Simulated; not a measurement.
# InPt3: a listed cell, distorted in several ways

A set of self-consistent runs on InPt3 under further strains and shifts, to map its energy surface near the listed cell.

Computed with an electronic-structure code (DFT PBEsol, scalar-relativistic, plane waves, PAW, unless a step's input says otherwise).

3 further runs of the same task are left out: 2 that didn't finish, 1 set aside as unsound or not needed.

## 1. The system as given

It takes space group Pm-3m (No. 221, cubic). Conventional cell: a = 3.988 Å, b = 3.988 Å, c = 3.988 Å, α = 90.00°, β = 90.00°, γ = 90.00°. In (site symmetry m-3m) has 12 Pt at 2.82 Å as nearest neighbours. Pt (site symmetry 4/mmm) is surrounded by 4 In at 2.82 Å and 8 Pt at 2.82 Å.

Structure file:

```
In Pt
1.0
     3.98800    0.00000    0.00000
     0.00000    3.98800    0.00000
     0.00000    0.00000    3.98800
In Pt
1 3
Direct
  0.00000 0.00000 0.00000
  0.50000 0.50000 0.00000
  0.00000 0.50000 0.50000
  0.50000 0.00000 0.50000
```

The structure comes from the Crystallography Open Database.

## 2. A distortion of lower symmetry

Against the listed cell: strain xx, yy, zz, yz, xz, xy = -0.5, -0.5, -0.5, +4.0, +4.0, -4.0 %; atoms moved by 0.06 Å root mean square, at most 0.07 Å.

Contents of input.yaml:

```yaml
crystal:
  lattice:
    - [3.96690348, -0.15952, 0.15952]
    - [-0.15952, 3.96690348, 0.15952]
    - [0.15952, 0.15952, 3.96690348]
  atoms:
    - { symbol: In, position: [0.0, 0.0, 0.0] }
    - { symbol: Pt, position: [0.5122843016, 0.4877156984, 0.0] }
    - { symbol: Pt, position: [0.0, 0.5122843016, 0.5122843016] }
    - { symbol: Pt, position: [0.4877156984, 0.0, 0.4877156984] }
basis:
  ecutwfc: 420
kpoints:
  mp_grid: { grid: [9, 9, 9] }
hamiltonian:
  xc: pbesol
scf:
  occupations: { method: gaussian, width: 0.1 }
output:
  forces: true
  stress: true
  eigenvalues: true
```

Run with:

```sh
> dft run input.yaml --threads 1 --pin off --max-ram 1331MiB --backend cpu --events-out ev --progress --plain --runs-dir out
```

What it wrote, cut to the lines that bear on the results:

```text
Warning: RAYON_NUM_THREADS=1 ignored (pool sized by the plan → 1); use --threads N
[...]
Pseudopotentials: kind: paw
Pseudopotential: In, paw, valence charge 13, recommended cutoff 420 eV (normal), In.paw
Pseudopotential: Pt, paw, valence charge 18, recommended cutoff 420 eV (normal), Pt.paw
Functional definition: PBEsol
[...]
Crystal: 4 atoms, lattice volume = 62.114 Å³
Basis set: ecut = 420 eV, 1231 PW (Γ), exchange–correlation on 54×54×54 points (8 copies of the dense FFT grid, shifted against one another)
Bands: 41, of which v1, the nominal top of the filled ones, is band 34 counted from 1 (33 counted from 0)
Symmetry: 6 space group operations
Space group: R32 (ITA 155), of the structure as read, at distance tolerance 4.0e-5 Å
k-points: 85 of 729 (time reversal used)
[...]
SCF iter   1: F=—  HF=-42677.854587 eV  |F-HF|=—  |Δ(HF+E_count)|=         —  Δρ=9.73e-3  dr2=5.94e-2  ethr=1.77e-3  ⟨swp⟩=6.3  Hψ=13091  notcnv=0  defer=27
[...]
SCF iter   7: F=-42677.839918 eV  HF=-42677.839918 eV  |F-HF|=3.52e-9  |Δ(HF+E_count)|=   5.92e-8  Δρ=4.01e-6  dr2=8.83e-9  ethr=1.49e-10  ⟨swp⟩=8.4  Hψ=13819  notcnv=0
[...]
SCF converged after 7 iterations
Free energy (F): -42677.839918 eV
[...]
E sigma→0 (E₀):  -42677.833120 eV
Entropy (-TS):   -0.013595 eV (-3.399 meV/atom)
Fermi energy:    21.372534 eV
[...]
--- Forces (eV/Å), atoms counted from 1 ---
  atom   1  In    -0.00000000    -0.00000000     0.00000000
  atom   2  Pt    -0.70567847     0.70567847    -0.00000000
  atom   3  Pt    -0.00000000    -0.70567847    -0.70567847
  atom   4  Pt     0.70567847     0.00000000     0.70567847
[...]
--- Stress (GPa, compression-positive) ---
       11.269701       8.491312      -8.491312
        8.491312      11.269701      -8.491312
       -8.491312      -8.491312      11.269701
  P = ⅓ Tr σ = 11.2697 GPa (112.697 kbar)
--- Band table (eV; the first three rows and the last of 85) ---
[...]
```

Wall time 34 s (1 thread of an Arm CPU, shared host); peak memory 0.45 GiB.

## 3. Variant: mp_grid.grid [14, 14, 14], occupations.method cold, occupations.width 0.05

input.yaml: that of step 2 with these lines changed.

```diff
@@ -13,3 +13,3 @@
 kpoints:
-  mp_grid: { grid: [9, 9, 9] }
+  mp_grid: { grid: [14, 14, 14] }
 hamiltonian:
@@ -17,6 +17,6 @@
 scf:
-  occupations: { method: gaussian, width: 0.1 }
+  occupations: { method: cold, width: 0.05 }
 output:
   forces: true
+  eigenvalues: true
   stress: true
-  eigenvalues: true
```

Run with:

```sh
> dft run input.yaml --threads 1 --pin off --max-ram 1331MiB --backend cpu --events-out ev --progress --plain --runs-dir out
```

What it wrote:

```text
Warning: RAYON_NUM_THREADS=1 ignored (pool sized by the plan → 1); use --threads N
Engine: dft, aarch64-unknown-linux-gnu
[... 4 set-up lines as earlier in the session ...]
  exchange = pbesol_x
  correlation = pbesol_c
Crystal: 4 atoms, lattice volume = 62.114 Å³
Basis set: ecut = 420 eV, 1231 PW (Γ), exchange–correlation on 54×54×54 points (8 copies of the dense FFT grid, shifted against one another)
Bands: 41, of which v1, the nominal top of the filled ones, is band 34 counted from 1 (33 counted from 0)
[... 2 set-up lines as earlier in the session ...]
k-points: 288 of 2744 (time reversal used)
Non-local potential: In, projectors of the file, l = 0: 2, l = 1: 2, l = 2: 2, l = 3: 2
Non-local potential: Pt, projectors of the file, l = 0: 3, l = 1: 2, l = 2: 2, l = 3: 1
PAW form: soft (Blöchl's): semilocal exchange-correlation on the pseudo side does not see the compensation charge
PAW frozen core: In, regenerated for the run's functional, and the local potential with it (the file was generated under x = pbe(κ = 0.804, μ = 0.2195149727645171), c = pbe(β = 0.06672455060314922))
PAW frozen core: Pt, regenerated for the run's functional, and the local potential with it (the file was generated under x = pbe(κ = 0.804, μ = 0.2195149727645171), c = pbe(β = 0.06672455060314922))
PAW one-centre angular grid: In, 590 points (default); XC on 64 Gauss nodes
PAW one-centre angular grid: Pt, 590 points (default); XC on 64 Gauss nodes
Initial density: superposition of atomic densities (neutral atoms: chi_scale 0, normalization atom), corrected by the library's trained network
Initial wavefunctions: pseudopotential atomic-orbital guess
Functional: x = pbesol(κ = 0.804, μ = 0.12345679012345678), c = pbesol(β = 0.046)
SCF iter   1: F=—  HF=-42677.845527 eV  |F-HF|=—  |Δ(HF+E_count)|=         —  Δρ=9.70e-3  dr2=5.87e-2  ethr=1.77e-3  ⟨swp⟩=6.5  Hψ=44867  notcnv=0  defer=15
preconditioner: auto → Kerker (q_TF=auto, 2.763 Å⁻¹)  [metal: Δε(μ)=0.006 eV  Ē_g=11.860 eV  σ=0.050 eV  W_gap=0.08  n_scr=24 (ndim 8)  ℏωp=30.9 eV  f_vac=0.000  D(μ)=3.07/eV (n_scr^D=26)]
SCF iter   2: F=—  HF=-42677.835428 eV  |F-HF|=—  |Δ(HF+E_count)|=   1.01e-2  S|Δr|=    0.00e0  Δρ=4.76e-3  dr2=1.58e-2  ethr=8.76e-5  ⟨swp⟩=1.7  Hψ=15050  notcnv=0  defer=236
SCF iter   3: F=—  HF=-42677.831602 eV  |F-HF|=—  |Δ(HF+E_count)|=   3.83e-3  S|Δr|=    0.00e0  Δρ=8.07e-4  dr2=5.01e-4  ethr=2.36e-5  ⟨swp⟩=2.0  Hψ=14997  notcnv=0  defer=236
SCF iter   4: F=—  HF=-42677.831478 eV  |F-HF|=—  |Δ(HF+E_count)|=   1.23e-4  S|Δr|=    0.00e0  Δρ=1.72e-4  dr2=4.09e-5  ethr=7.48e-7  ⟨swp⟩=2.6  Hψ=18532  notcnv=0  defer=236
SCF iter   5: F=—  HF=-42677.831439 eV  |F-HF|=—  |Δ(HF+E_count)|=   3.88e-5  S|Δr|=    0.00e0  Δρ=5.42e-5  dr2=1.58e-6  ethr=6.10e-8  ⟨swp⟩=2.0  Hψ=15217  notcnv=0  defer=236
SCF iter   6: F=—  HF=-42677.831439 eV  |F-HF|=—  |Δ(HF+E_count)|=   5.41e-7  S|Δr|=    0.00e0  Δρ=1.62e-5  dr2=2.00e-7  ethr=2.35e-9  ⟨swp⟩=2.1  Hψ=15949  notcnv=0  defer=236
SCF iter   7: F=-42677.831439 eV  HF=-42677.831439 eV  |F-HF|=3.54e-9  |Δ(HF+E_count)|=   5.92e-8  S|Δr|=    0.00e0  Δρ=3.99e-6  dr2=8.80e-9  ethr=1.49e-10  ⟨swp⟩=8.3  Hψ=46575  notcnv=0
SCF 1 converged in 7 iterations: F = -42677.831439 eV  dr2 = 8.80e-9
SCF converged after 7 iterations
Stability not checked: this state was not tested for a lower state beside it, because cold or Methfessel-Paxton smearing, or corrected tetrahedra, fill the levels in a way that the test cannot read (fill_not_monotonic; see scf.lower_state_search)
Free energy (F): -42677.831439 eV
Harris-Foulkes:  -42677.831439 eV  (|F-HF|=3.54e-9)
Internal energy: -42677.831581 eV  (E = F + TS)
E sigma→0 (E₀):  -42677.831486 eV
Entropy (-TS):   0.000142 eV (0.035 meV/atom)
Fermi energy:    21.375971 eV
--- Per-component energies (eV) ---
  E_band       = -364.337676
  E_kinetic    = 2168.644756
  E_local      = -5445.441766  (includes V_loc(G=0)·N_el)
  E_nonlocal   = 979.360146
  E_hartree    = 2063.175815
  E_xc         = -998.455595
  E_vxc        = -1012.503962  (∫ρ·V_xc dr)
  E_paw        = -32036.295062  (= ΣΔE_a)
  E_vpaw       = -1180.748149  (= ΣTr[D̂ρ^β])
  E_aug_tail   = 0.000602  (compensation charges beyond the density's cutoff)
  E_ewald      = -9409.917324
  E_core_change = 1.096846  (= ΣΔE_core)
  E_smearing   = 0.000142  (= −TS)
  E_closure    = 0.000000  (closes the sum)
  Σ components = -42677.831439   (vs F -42677.831439, Δ=0.00e0)
--- Forces (eV/Å), atoms counted from 1 ---
  atom   1  In    -0.00000000    -0.00000000     0.00000000
  atom   2  Pt    -0.70551411     0.70551411    -0.00000000
  atom   3  Pt     0.00000000    -0.70551411    -0.70551411
  atom   4  Pt     0.70551411     0.00000000     0.70551411
  max |Σ_I F_I| component: 1.11e-16 eV/Å
--- Stress (GPa, compression-positive) ---
       11.286315       8.409969      -8.409969
        8.409969      11.286315      -8.409969
       -8.409969      -8.409969      11.286315
  P = ⅓ Tr σ = 11.2863 GPa (112.863 kbar)
--- Band table (eV; the first three rows and the last of 288) ---
  k-point 0: bands = ["-76.8963", "-76.8616", "-76.8616", "-31.3306", "-31.3306", "-31.1805", "-31.0826", "-31.0578", "-31.0578", "-30.9180", "-30.9180", "-30.9106", "6.9353", "6.9353", "7.0378", "7.0475", "7.0475", "10.5014", "14.4036", "15.7289", "15.7289", "16.2157", "16.2157", "16.2951", "18.9286", "18.9286", "19.8560", "20.5571", "20.5571", "20.8665", "21.6165", "21.7301", "21.7301", "21.8262", "21.8262", "22.3357", "27.4750", "28.7830", "28.7830", "29.5562", "29.5562"]
  k-point 1: bands = ["-76.8959", "-76.8627", "-76.8609", "-31.3331", "-31.3219", "-31.1793", "-31.0823", "-31.0592", "-31.0573", "-30.9232", "-30.9177", "-30.9132", "6.9387", "6.9438", "7.0408", "7.0494", "7.0526", "10.5650", "14.4441", "15.7230", "15.7799", "16.1774", "16.2621", "16.3117", "18.7797", "18.9358", "19.7497", "20.4476", "20.5688", "20.7445", "21.2572", "21.4738", "21.5421", "21.8990", "22.3558", "22.5581", "27.5258", "28.6563", "28.7811", "29.6390", "29.9230"]
  k-point 2: bands = ["-76.8948", "-76.8643", "-76.8604", "-31.3307", "-31.3063", "-31.1758", "-31.0815", "-31.0618", "-31.0572", "-30.9356", "-30.9250", "-30.9155", "6.9530", "6.9617", "7.0488", "7.0577", "7.0650", "10.7548", "14.5595", "15.7533", "15.8641", "16.0935", "16.3274", "16.4107", "18.5206", "18.8257", "19.4861", "20.1598", "20.4167", "20.5398", "20.8615", "21.0618", "21.2447", "21.8978", "23.0353", "23.1403", "27.2244", "28.6709", "29.1131", "29.7681", "30.5460"]
  k-point 287: bands = ["-76.8796", "-76.8796", "-76.8602", "-31.4103", "-31.2325", "-31.2325", "-31.2005", "-30.9989", "-30.9989", "-30.9165", "-30.9165", "-30.8984", "6.9348", "6.9348", "6.9792", "7.2047", "7.2047", "13.1913", "15.0692", "15.0692", "15.8196", "16.8526", "17.9103", "17.9103", "18.8539", "18.8539", "19.0311", "19.0311", "19.5186", "19.8759", "19.8759", "19.9087", "20.8013", "21.3798", "21.5879", "21.5879", "24.7943", "25.2466", "25.2466", "27.4823", "34.1079"]
```

Run time: 1.9 min. Hardware: 1 thread of an Arm CPU, shared host; peak memory 0.75 GiB.

| run | ending | energy change | pressure (GPa) | gap (eV) | force (eV/Å) | cycles | time |
| --- | --- | --- | --- | --- | --- | --- | --- |
| step 2 | converged | 0 | 11.3 | 0.00 | 1.00 | 7 | 34 s |
| variant | converged | +0.4 meV/atom (σ→0) | 11.3 | 0.00 | 1.00 | 7 | 1.9 min |

Changing the k-point mesh and smearing hardly moves the energy: +0.4 meV/atom. Cost: 1.9 min against 34 s.

(Part 1 of 2 ends here.)
